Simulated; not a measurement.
# Ni3Pt (Pm-3m): from the first guess to the electronic structure

Task: find the zero-pressure cell of Ni3Pt (Pm-3m) and describe its electrons.

Program: an electronic-structure code. Level of theory: DFT PBE, scalar-relativistic, plane waves, PAW. These are calculated values, not measurements.

These runs use a low cutoff (300 eV) and a coarse mesh on purpose, to show what cheap settings give: their numbers aren't properties of the material.

## 1. The starting structure

It takes space group Pm-3m (No. 221, cubic). Conventional cell: a = 3.625 Å, b = 3.625 Å, c = 3.625 Å, α = 90.00°, β = 90.00°, γ = 90.00°. Around Ni (site symmetry 4/mmm) lie 8 Ni at 2.56 Å and 4 Pt at 2.56 Å. Pt (site symmetry m-3m) has 12 Ni at 2.56 Å as nearest neighbours.

Coordinates:

```
Ni Pt
1.0
     3.62457    0.00000    0.00000
     0.00000    3.62457    0.00000
     0.00000    0.00000    3.62457
Ni Pt
3 1
Direct
  0.50000 0.00000 0.50000
  0.00000 0.50000 0.50000
  0.50000 0.50000 0.00000
  0.00000 0.00000 0.00000
```

Starting moments: Ni 0.80 μB.

## 2. The first run

Contents of input.yaml:

```yaml
crystal:
  lattice:
    - [3.62456679, 0.0, 0.0]
    - [0.0, 3.62456679, 0.0]
    - [0.0, 0.0, 3.62456679]
  atoms:
    - { symbol: Ni, position: [0.5, 0.0, 0.5], spin: 0.8 }
    - { symbol: Ni, position: [0.0, 0.5, 0.5], spin: 0.8 }
    - { symbol: Ni, position: [0.5, 0.5, 0.0], spin: 0.8 }
    - { symbol: Pt, position: [0.0, 0.0, 0.0] }
basis:
  ecutwfc: 300
  ecutrho_ratio: 4
kpoints:
  mp_grid: { grid: [6, 6, 6] }
hamiltonian:
  xc: pbe
scf:
  occupations: { method: gaussian, width: 0.05 }
output:
  forces: true
  stress: true
  eigenvalues: true
  populations: true
magnetization:
  spin_polarized: true
```

On the command line:

```bash
dft run input.yaml --threads 1 --pin off --max-ram 2560MiB --backend cpu --events-out ev --progress --plain --runs-dir out
```

The program printed, shortened:

```text
Warning: basis.ecutwfc = 300 eV is below the records' recommended 420 eV, and the density's cutoff is lower with it unless basis.ecutrho_ratio is high enough to keep the records' density cutoff: compare with a run at a higher cutoff
Warning: basis.ecutrho_ratio = 4 (ecutrho = 1200 eV) is below the records' recommended 1680 eV
Warning: RAYON_NUM_THREADS=1 ignored (pool sized by the plan → 1); use --threads N
[...]
Pseudopotentials: kind: paw
Pseudopotential: Ni, paw, valence charge 18, recommended cutoff 420 eV (normal), Ni.paw
Pseudopotential: Pt, paw, valence charge 18, recommended cutoff 420 eV (normal), Pt.paw
Functional definition: PBE
[...]
Crystal: 4 atoms, lattice volume = 47.618 Å³
Basis set: ecut = 300 eV, 587 PW (Γ), exchange–correlation on 48×48×48 points (8 copies of the dense FFT grid, shifted against one another)
Bands: 45, of which v1, the nominal top of the filled ones, is band 36 counted from 1 (35 counted from 0)
Symmetry: 48 space group operations
Space group: Pm-3m (ITA 221), of the structure as read, at distance tolerance 3.6e-5 Å
Magnetic group: BNS 221.92 (UNI 1594), of the structure as read, at distance tolerance 3.6e-5 Å
k-points: 20 of 216
[...]
Starting moments: Σ|m| = 2.4 μB on 3 of 4 sites
[...]
SCF iter   1: F=—  HF=-30038.959689 eV  |F-HF|=—  |Δ(HF+E_count)|=         —  Δρ=6.44e-2 (↑4.65e-2 ↓6.44e-2)  dr2=8.69e0  dr2_m=8.35e-2  M=2.517 μB ∫|m|=2.591 μB  β_m=0.30  ethr=3.10e-3  ⟨swp⟩=5.0  Hψ=5610  notcnv=0  defer=2
[...]
spin=Collinear: Kerker preconditioning applied to the charge; magnetization (m = ρ↑ − ρ↓) channel mixes plain (no charge-response kernel on spin).
[...]
SCF iter  14: F=-30041.493120 eV  HF=-30041.493120 eV  |F-HF|=5.86e-10  |Δ(HF+E_count)|=  8.73e-11  Δρ=9.88e-7 (↑3.39e-7 ↓9.88e-7)  dr2=6.57e-10  dr2_m=8.62e-11  M=2.467 μB ∫|m|=2.726 μB  ethr=4.06e-12  ⟨swp⟩=6.1  Hψ=6144  notcnv=0
[...]
SCF converged after 14 iterations
Magnetization: 2.4671 μB (37.2335 up, 34.7665 down)
Absolute magnetization: 2.7283 μB (∫|ρ↑−ρ↓|, with the PAW one-centre terms)
Spin contamination: 0.0253 ħ² per cell (⟨S²⟩ above its minimum at these occupations)
Per-site moments (μB) at R_I (Å): [(0.7439584129563379, 1.0572192493799297), (0.7439584129563369, 1.0572192493799297), (0.7439584129563371, 1.0572192493799297), (0.3412068748335248, 1.0572192493799297)]
Free energy (F): -30041.493120 eV
[...]
E sigma→0 (E₀):  -30041.489179 eV
Entropy (-TS):   -0.007881 eV (-1.970 meV/atom)
Fermi energy:    19.832933 eV
[...]
--- Forces (eV/Å), atoms counted from 1 ---
  atom   1  Ni     0.00000000    -0.00000000    -0.00000000
  atom   2  Ni     0.00000000     0.00000000    -0.00000000
  atom   3  Ni     0.00000000     0.00000000     0.00000000
  atom   4  Pt    -0.00000000     0.00000000     0.00000000
[...]
--- Stress (GPa, compression-positive) ---
        7.094277      -0.000000       0.000000
        0.000000       7.094277       0.000000
        0.000000       0.000000       7.094277
  P = ⅓ Tr σ = 7.0943 GPa (70.943 kbar)
--- Band table (eV; the first three rows and the last of 40) ---
[...]
--- Löwdin populations: 4 sites ---
  site symbol       q [e]    m [muB]
     0     Ni     17.7150     0.7227
     1     Ni     17.7150     0.7227
     2     Ni     17.7150     0.7227
     3     Pt     18.0883     0.3863
  spilling = 0.010649 (of n_electrons = 72.000000)
```

Wall time 7 s (1 thread of Arm Neoverse V2, shared host); peak memory 0.37 GiB.

Result: volume 11.904 Å³/atom, pressure 7.09 GPa, a metal on this mesh, moments in the atoms' spheres Ni 0.74; Pt 0.34 μB.

## 3. Stepping to 12.467 Å³/atom

Contents of input.yaml:

```yaml
crystal:
  lattice:
    - [3.6808304095, 0.0, 0.0]
    - [0.0, 3.6808304095, 0.0]
    - [0.0, 0.0, 3.6808304095]
  atoms:
    - { symbol: Ni, position: [0.5, 0.0, 0.5], spin: 0.82 }
    - { symbol: Ni, position: [0.0, 0.5, 0.5], spin: 0.82 }
    - { symbol: Ni, position: [0.5, 0.5, 0.0], spin: 0.82 }
    - { symbol: Pt, position: [0.0, 0.0, 0.0] }
basis:
  ecutwfc: 300
  ecutrho_ratio: 4
kpoints:
  mp_grid: { grid: [6, 6, 6] }
hamiltonian:
  xc: pbe
scf:
  occupations: { method: gaussian, width: 0.05 }
output:
  forces: true
  stress: true
  eigenvalues: true
  populations: true
magnetization:
  spin_polarized: true
```

On the command line:

```bash
dft run input.yaml --threads 1 --pin off --max-ram 2560MiB --backend cpu --events-out ev --progress --plain --runs-dir out
```

The program printed, shortened:

```text
Warning: basis.ecutwfc = 300 eV is below the records' recommended 420 eV, and the density's cutoff is lower with it unless basis.ecutrho_ratio is high enough to keep the records' density cutoff: compare with a run at a higher cutoff
Warning: basis.ecutrho_ratio = 4 (ecutrho = 1200 eV) is below the records' recommended 1680 eV
Warning: RAYON_NUM_THREADS=1 ignored (pool sized by the plan → 1); use --threads N
[...]
[... 4 set-up lines as earlier in the session ...]
[...]
Crystal: 4 atoms, lattice volume = 49.870 Å³
Basis set: ecut = 300 eV, 619 PW (Γ), exchange–correlation on 48×48×48 points (8 copies of the dense FFT grid, shifted against one another)
Bands: 45, of which v1, the nominal top of the filled ones, is band 36 counted from 1 (35 counted from 0)
[... 1 set-up line as earlier in the session ...]
Space group: Pm-3m (ITA 221), of the structure as read, at distance tolerance 3.7e-5 Å
[...]
Spin contamination: 0.0311 ħ² per cell (⟨S²⟩ above its minimum at these occupations)
Per-site moments (μB) at R_I (Å): [(0.8487484877116337, 1.0736303089689816), (0.8487484877116336, 1.0736303089689816), (0.8487484877116337, 1.0736303089689816), (0.400577747868109, 1.0736303089689816)]
Free energy (F): -30041.516986 eV
[...]
E sigma→0 (E₀):  -30041.512675 eV
Entropy (-TS):   -0.008623 eV (-2.156 meV/atom)
Fermi energy:    18.691569 eV
[...]
--- Forces (eV/Å), atoms counted from 1 ---
  atom   1  Ni    -0.00000000    -0.00000000    -0.00000000
  atom   2  Ni     0.00000000     0.00000000    -0.00000000
  atom   3  Ni     0.00000000     0.00000000     0.00000000
  atom   4  Pt    -0.00000000     0.00000000    -0.00000000
[...]
--- Stress (GPa, compression-positive) ---
       -2.447637      -0.000000       0.000000
        0.000000      -2.447637       0.000000
       -0.000000       0.000000      -2.447637
  P = ⅓ Tr σ = -2.4476 GPa (-24.476 kbar)
--- Band table (eV; the first three rows and the last of 40) ---
[...]
--- Löwdin populations: 4 sites ---
  site symbol       q [e]    m [muB]
     0     Ni     17.7078     0.8284
     1     Ni     17.7078     0.8284
     2     Ni     17.7078     0.8284
     3     Pt     18.1148     0.4479
  spilling = 0.010583 (of n_electrons = 72.000000)
```

Run time: 6.6 s. Hardware: 1 thread of Arm Neoverse V2, shared host; peak memory 0.38 GiB.

In short: volume 12.467 Å³/atom, pressure -2.45 GPa, metallic, moments in the atoms' spheres Ni 0.85; Pt 0.40 μB.

## 4. Next volume: 12.309 Å³/atom

Contents of input.yaml:

```yaml
crystal:
  lattice:
    - [3.6651584571, 0.0, 0.0]
    - [0.0, 3.6651584571, 0.0]
    - [0.0, 0.0, 3.6651584571]
  atoms:
    - { symbol: Ni, position: [0.5, 0.0, 0.5], spin: 0.93 }
    - { symbol: Ni, position: [0.0, 0.5, 0.5], spin: 0.93 }
    - { symbol: Ni, position: [0.5, 0.5, 0.0], spin: 0.93 }
    - { symbol: Pt, position: [0.0, 0.0, 0.0] }
basis:
  ecutwfc: 300
  ecutrho_ratio: 4
kpoints:
  mp_grid: { grid: [6, 6, 6] }
hamiltonian:
  xc: pbe
scf:
  occupations: { method: gaussian, width: 0.05 }
output:
  forces: true
  stress: true
  eigenvalues: true
  populations: true
magnetization:
  spin_polarized: true
```

On the command line:

```bash
dft run input.yaml --threads 1 --pin off --max-ram 2560MiB --backend cpu --events-out ev --progress --plain --runs-dir out
```

The program printed, shortened:

```text
Warning: basis.ecutwfc = 300 eV is below the records' recommended 420 eV, and the density's cutoff is lower with it unless basis.ecutrho_ratio is high enough to keep the records' density cutoff: compare with a run at a higher cutoff
Warning: basis.ecutrho_ratio = 4 (ecutrho = 1200 eV) is below the records' recommended 1680 eV
Warning: RAYON_NUM_THREADS=1 ignored (pool sized by the plan → 1); use --threads N
[...]
[... 4 set-up lines as earlier in the session ...]
[...]
Crystal: 4 atoms, lattice volume = 49.235 Å³
Basis set: ecut = 300 eV, 587 PW (Γ), exchange–correlation on 48×48×48 points (8 copies of the dense FFT grid, shifted against one another)
Bands: 45, of which v1, the nominal top of the filled ones, is band 36 counted from 1 (35 counted from 0)
[... 2 set-up lines as earlier in the session ...]
[...]
Spin contamination: 0.0301 ħ² per cell (⟨S²⟩ above its minimum at these occupations)
Per-site moments (μB) at R_I (Å): [(0.8409229832334449, 1.0690590896446865), (0.8409229832334448, 1.0690590896446865), (0.8409229832334456, 1.0690590896446865), (0.39866495922770134, 1.0690590896446865)]
Free energy (F): -30041.500572 eV
[...]
E sigma→0 (E₀):  -30041.496056 eV
Entropy (-TS):   -0.009031 eV (-2.258 meV/atom)
Fermi energy:    18.998805 eV
[...]
--- Forces (eV/Å), atoms counted from 1 ---
  atom   1  Ni    -0.00000000    -0.00000000    -0.00000000
  atom   2  Ni     0.00000000    -0.00000000    -0.00000000
  atom   3  Ni     0.00000000     0.00000000    -0.00000000
  atom   4  Pt    -0.00000000     0.00000000     0.00000000
[...]
--- Stress (GPa, compression-positive) ---
        0.331068       0.000000       0.000000
        0.000000       0.331068       0.000000
        0.000000       0.000000       0.331068
  P = ⅓ Tr σ = 0.3311 GPa (3.311 kbar)
--- Band table (eV; the first three rows and the last of 40) ---
[...]
--- Löwdin populations: 4 sites ---
  site symbol       q [e]    m [muB]
     0     Ni     17.7092     0.8203
     1     Ni     17.7092     0.8203
     2     Ni     17.7092     0.8203
     3     Pt     18.1099     0.4472
  spilling = 0.010591 (of n_electrons = 72.000000)
```

Wall time 6.9 s (1 thread of Arm Neoverse V2, shared host); peak memory 0.38 GiB.

This gives: volume 12.309 Å³/atom, pressure 0.33 GPa, a metal on this mesh, moments in the atoms' spheres Ni 0.84; Pt 0.40 μB.

(Part 1 of 2 ends here.)
